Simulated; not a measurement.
# CH6FGaSn: inputs that go wrong

Aim: try 4 inputs for CH6FGaSn as typed, read how each ends, and find what has to change.

Method: the settings change from run to run; program: unnamed code, Gaussian basis.

1 further run of the same task is left out (for a known fault of the program).

## 1. The relaxed structure

An earlier PBE0-D4 in a triple-zeta def2 set relaxation fixed the geometry. Sn takes a core potential in def2 sets; no spin-orbit term is included.

SMILES `F[CH2][GaH][SnH3]`, 10 atoms, charge 0, spin multiplicity 1.

Atoms are counted from 1 here; the program's logs count them from 0.

Bond lengths: F1–C2 1.392 Å, C2–Ga3 1.994 Å, C2–H5 1.097 Å, C2–H6 1.097 Å, Ga3–Sn4 2.616 Å, Ga3–H7 1.576 Å, Sn4–H8 1.711 Å, Sn4–H9 1.710 Å, Sn4–H10 1.710 Å. Angles: F1–C2–Ga3 111.7°, F1–C2–H5 108.1°, F1–C2–H6 108.1°, Ga3–C2–H5 111.0°, Ga3–C2–H6 111.0°, H5–C2–H6 106.9°, C2–Ga3–Sn4 117.9°, C2–Ga3–H7 117.6°, Sn4–Ga3–H7 124.5°, Ga3–Sn4–H8 113.0°, Ga3–Sn4–H9 111.0°, Ga3–Sn4–H10 111.0°, H8–Sn4–H9 107.1°, H8–Sn4–H10 107.2°, H9–Sn4–H10 107.2°.

## 2. Try 1

The input, in.yaml:

```yaml
crystal:
  periodic: [false, false, false]
  atoms:
    - {symbol: F, position_ang: [-1.468952, 1.579203, 0.110329]}
    - {symbol: C, position_ang: [-0.553281, 1.593865, -0.862820]}
    - {symbol: Ga, position_ang: [0.629443, 0.093562, -0.743433]}
    - {symbol: Sn, position_ang: [0.261864, -1.545168, 1.123862]}
    - {symbol: H, position_ang: [-1.058712, 1.602216, -1.786274]}
    - {symbol: H, position_ang: [-0.021154, 2.499797, -0.796524]}
    - {symbol: H, position_ang: [1.722638, -0.022875, -1.782569]}
    - {symbol: H, position_ang: [1.337695, -2.786036, 1.110653]}
    - {symbol: H, position_ang: [0.389242, -0.809808, 2.585669]}
    - {symbol: H, position_ang: [-1.238773, -2.204747, 1.041097]}
basis:
  gaussian: {orbitals: def2-TZVPD, fitting: {mean_field: cc-pVTZ-jkfit}}
hamiltonian: {xc: {name: PBEsol}, dispersion: d3bj}
output: {forces: true}
```

Run with:

```
$ dft run in.yaml --threads 2 --pin off --events-out ev --progress --plain --max-ram 4352MiB
```

Log:

```text
Functional definition: PBEsol
  name "PBEsol"
  cite "Perdew et al., Phys. Rev. Lett. 100, 136406 (2008) doi:10.1103/PhysRevLett.100.136406"
  cite "Perdew, Burke & Ernzerhof, Phys. Rev. Lett. 77, 3865 (1996) doi:10.1103/PhysRevLett.77.3865"
  parent pbesol
  exchange = pbesol_x
  correlation = pbesol_c
Error: <dir> the basis set cc-pVTZ-JKFIT has no functions for Sn
```

Run time: 0.1 s. Hardware: 2 threads of Arm Neoverse V2, shared host.

What is wrong: Refused before any calculation. The fitting set named has no entry for an element of this molecule. Cure: leave the fitting key out, or name a set that covers all elements and suits the basis. Its coordinates are also moved off the relaxed structure.

## 3. Try 2

The input, in.yaml:

```yaml
crystal:
  periodic: [false, false, false]
  atoms:
    - {symbol: F, position_ang: [-1.530158, 1.645003, 0.114927]}
    - {symbol: C, position_ang: [-0.576334, 1.660276, -0.898771]}
    - {symbol: Ga, position_ang: [0.655669, 0.097461, -0.774410]}
    - {symbol: Sn, position_ang: [0.272775, -1.609550, 1.170690]}
    - {symbol: H, position_ang: [-1.102825, 1.668975, -1.860702]}
    - {symbol: H, position_ang: [-0.022036, 2.603956, -0.829712]}
    - {symbol: H, position_ang: [1.794415, -0.023828, -1.856842]}
    - {symbol: H, position_ang: [1.393432, -2.902121, 1.156930]}
    - {symbol: H, position_ang: [0.405460, -0.843550, 2.693405]}
    - {symbol: H, position_ang: [-1.290388, -2.296612, 1.084476]}
basis:
  gaussian: {orbitals: def2-TZVPD}
magnetization: {spin_polarized: true, initial_magnetization: 0}
hamiltonian: {xc: {name: wB97M-V}, dispersion: rvv10}
output: {forces: true}
```

Same command.

Log:

```text
Error: invalid value for `hamiltonian.dispersion`: this functional's text states its nonlocal part
```

Run time: 0.05 s. Hardware: 2 threads of Arm Neoverse V2, shared host.

Diagnosis: Refused before any calculation. The dispersion term doesn't go with the functional. Cure: leave the dispersion key out, since this functional holds its own nonlocal correlation.

## 4. Try 3

The input, in.yaml:

```yaml
crystal:
  periodic: [true, true, true]
  atoms:
    - {symbol: F, position_ang: [-1.530158, 1.645003, 0.114927]}
    - {symbol: C, position_ang: [-0.576334, 1.660276, -0.898771]}
    - {symbol: Ga, position_ang: [0.655669, 0.097461, -0.774410]}
    - {symbol: Sn, position_ang: [0.272775, -1.609550, 1.170690]}
    - {symbol: H, position_ang: [-1.102825, 1.668975, -1.860702]}
    - {symbol: H, position_ang: [-0.022036, 2.603956, -0.829712]}
    - {symbol: H, position_ang: [1.794415, -0.023828, -1.856842]}
    - {symbol: H, position_ang: [1.393432, -2.902121, 1.156930]}
    - {symbol: H, position_ang: [0.405460, -0.843550, 2.693405]}
    - {symbol: H, position_ang: [-1.290388, -2.296612, 1.084476]}
basis:
  gaussian: {orbitals: def2-mTZVPP, fitting: {mean_field: def2-universal-jkfit}}
total_charge: 1
magnetization: {spin_polarized: true, initial_magnetization: 1}
hamiltonian: {xc: {name: PBE-QIDH}}
output: {forces: true}
```

Launched as before.

Log:

```text
Error: YAML parse error: error: line 2 column 3: crystal: missing field `lattice` (a structure is typed as `lattice` and `atoms`, a molecule's as `atoms` in Å alone, or read from a run's directory, `checkpoint`)
 --> <input>:2:3
  |
1 | crystal:
2 |   periodic: [true, true, true]
  |   ^ crystal: missing field `lattice` (a structure is typed as `lattice` and `atoms`, a molecule's as `atoms` in Å alone, or read from a run's directory, `checkpoint`)
3 |   atoms:
4 |     - {symbol: F, position_ang: [-1.530158, 1.645003, 0.114927]}
  |
```

It took 0.05 s on 2 threads of Arm Neoverse V2, shared host.

What is wrong: Refused before any calculation. The molecule is marked periodic without a cell. It also asks for charge 1 and multiplicity 2, another species or state than the molecule above. Fix: set periodic to false, or give a lattice, and set charge and spin to those of the species named.

## 5. Try 4

The input, in.yaml:

```yaml
crystal:
  periodic: [false, false, false]
  atoms:
    - {symbol: F, position_ang: [-1.530158, 1.645003, 0.114927]}
    - {symbol: C, position_ang: [-0.576334, 1.660276, -0.898771]}
    - {symbol: Ga, position_ang: [0.655669, 0.097461, -0.774410]}
    - {symbol: Sn, position_ang: [0.272775, -1.609550, 1.170690]}
    - {symbol: H, position_ang: [-1.102825, 1.668975, -1.860702]}
    - {symbol: H, position_ang: [-0.022036, 2.603956, -0.829712]}
    - {symbol: H, position_ang: [1.794415, -0.023828, -1.856842]}
    - {symbol: H, position_ang: [1.393432, -2.902121, 1.156930]}
    - {symbol: H, position_ang: [0.405460, -0.843550, 2.693405]}
    - {symbol: H, position_ang: [-1.290388, -2.296612, 1.084476]}
basis:
  gaussian: {orbitals: ANO-RCC-VTZP, nuclear_model: gaussian}
total_charge: -1
magnetization: {spin_polarized: true, initial_magnetization: 1}
hamiltonian: {xc: {name: HF}}
correlation: {method: mp2, frozen_orbitals: {F: 9}}
```

Same command.

Log:

```text
Functional definition: HF
  name "HF"
  cite "Fock, Z. Phys. 61, 126 (1930) doi:10.1007/BF01340294"
  parent pbe
  exchange = exact_x
  correlation = 0
Error: "frozen_orbitals" has no count for C
```

Wall time 0.1 s (2 threads of Arm Neoverse V2, shared host).

Diagnosis: The program refused the input. Frozen orbitals are typed for one element alone, and the program wants a count for each. It also asks for charge -1 and multiplicity 2, another species or state than the molecule above. To mend it, leave frozen_orbitals out, or give every element a count that its core really has, and set charge and spin to those of the species named.

## 6. How the tries ended

```tsv
try	level	ended	cause	time
1	PBEsol/def2-TZVPD	refused	the fitting set named has no entry for an element of this molecule	0.1 s
2	wB97M-V/def2-TZVPD	refused	the dispersion term doesn't go with the functional	0.05 s
3	PBE-QIDH/def2-mTZVPP	refused	the molecule is marked periodic without a cell	0.05 s
4	MP2/ANO-RCC-VTZP	refused	frozen orbitals are typed for one element alone, and the program wants a count for each	0.1 s
```

In words: 4 refused. A refusal costs next to no computing time.
